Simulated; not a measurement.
Relaxation of a periodic cell of 17 atoms, AlSi8C8 (host SiC, host structure F-43m, interstitial Al), to a largest force component of 0.08 eV/Å in at most 25 steps.

Method: DFT PBEsol, scalar-relativistic, plane waves, PAW. Settings: accuracy low, PAW set soft_1, cutoff 420 eV, k mesh 2x2x2, fermi-dirac smearing 0.05 eV, spin collinear.

```xyz
17
Lattice="0.0000 4.3480 4.3480 4.3480 0.0000 4.3480 4.3480 4.3480 0.0000" Properties=species:S:1:pos:R:3:forces:R:3
Si 0.000 0.000 0.000 0.01 0.23 0.25
C 1.087 1.087 1.087 0.23 0.06 0.06
Si 2.174 2.174 0.000 -6.54 5.76 -6.66
C 3.261 3.261 1.087 0.00 -0.33 0.02
Si 2.174 0.000 2.174 -6.71 -6.79 5.88
C 3.261 1.087 3.261 0.00 0.01 -0.33
Si 4.348 2.174 2.174 9.54 9.43 9.37
C 5.435 3.261 3.261 0.02 0.03 0.03
Si 0.000 2.174 2.174 -0.26 -0.24 -0.23
C 1.087 3.261 3.261 -0.01 -0.02 -0.02
Si 2.174 4.348 2.174 0.25 0.27 0.00
C 3.261 5.435 3.261 0.05 0.05 0.22
Si 2.174 2.174 4.348 0.23 0.01 0.27
C 3.261 3.261 5.435 0.05 0.22 0.05
Si 4.348 4.348 4.348 5.56 -6.31 -6.35
C 5.435 5.435 5.435 -0.33 0.01 0.01
Al 3.303 5.487 5.492 -2.10 -2.40 -2.57
```

Q: Where does it end, and by what steps?

A: The run converged. Limits of this set-up: coarse k mesh, PAW files made for another functional, low accuracy level. After 15 steps the energy has fallen by 6.658 eV; Si5 moved furthest, 1.01 Å. The start is strongly strained (largest force component 10 eV/Å), so its close contacts needn't be bonds. Parted: Si5–C6 (1.88 → 3.19 Å), C12–Al17 (2.23 → 2.88 Å), C16–Al17 (2.13 → 2.47 Å). Joined: Si1–Si5 (3.07 → 2.34 Å), Si5–Si7 (3.07 → 2.15 Å), Si5–Si13 (3.07 → 2.34 Å).

```json
{"step": "0", "energy less start (eV)": "0.0000", "largest force component (eV/Å)": "9.541", "accepted": "yes"}
{"step": "1", "energy less start (eV)": "-4.3289", "largest force component (eV/Å)": "2.808", "accepted": "yes"}
{"step": "2", "energy less start (eV)": "-4.8971", "largest force component (eV/Å)": "0.379", "accepted": "yes"}
{"step": "3", "energy less start (eV)": "-4.9098", "largest force component (eV/Å)": "0.266", "accepted": "yes"}
{"step": "4", "energy less start (eV)": "-4.9476", "largest force component (eV/Å)": "0.583", "accepted": "yes"}
{"step": "5", "energy less start (eV)": "-4.9867", "largest force component (eV/Å)": "0.832", "accepted": "yes"}
{"step": "6", "energy less start (eV)": "-5.1339", "largest force component (eV/Å)": "1.865", "accepted": "yes"}
{"step": "7", "energy less start (eV)": "-5.4058", "largest force component (eV/Å)": "1.825", "accepted": "yes"}
{"step": "8", "energy less start (eV)": "-5.4757", "largest force component (eV/Å)": "1.768", "accepted": "yes"}
{"step": "9", "energy less start (eV)": "-5.9139", "largest force component (eV/Å)": "0.855", "accepted": "yes"}
{"step": "10", "energy less start (eV)": "-6.2466", "largest force component (eV/Å)": "1.150", "accepted": "yes"}
{"step": "11", "energy less start (eV)": "-6.4934", "largest force component (eV/Å)": "1.012", "accepted": "yes"}
{"step": "12", "energy less start (eV)": "-6.5247", "largest force component (eV/Å)": "1.004", "accepted": "yes"}
{"step": "13", "energy less start (eV)": "-6.6452", "largest force component (eV/Å)": "0.400", "accepted": "yes"}
{"step": "14", "energy less start (eV)": "-6.6568", "largest force component (eV/Å)": "0.117", "accepted": "yes"}
{"step": "15", "energy less start (eV)": "-6.6581", "largest force component (eV/Å)": "0.035", "accepted": "yes"}
```

```xyz
17
Lattice="0.0000 4.3480 4.3480 4.3480 0.0000 4.3480 4.3480 4.3480 0.0000" Properties=species:S:1:pos:R:3
Si 0.010 -0.038 -0.024
C 1.158 1.132 1.021
Si 2.266 2.253 -0.093
C 3.278 3.233 1.133
Si 1.567 -0.599 1.629
C 3.431 1.251 3.443
Si 4.511 2.305 2.380
C 5.560 3.395 3.356
Si 0.041 2.222 2.110
C 1.103 3.271 3.205
Si 2.192 4.352 2.154
C 3.308 5.480 3.170
Si 2.155 2.192 4.328
C 3.303 3.355 5.381
Si 4.424 4.449 4.273
C 5.438 5.449 5.478
Al 3.038 5.264 6.028
```

Whether the end is a true minimum wasn't checked by a vibrational analysis.

The run took 2 min on 1 thread of Arm Neoverse V2, with other jobs on the host, peak memory 0.48 GiB.
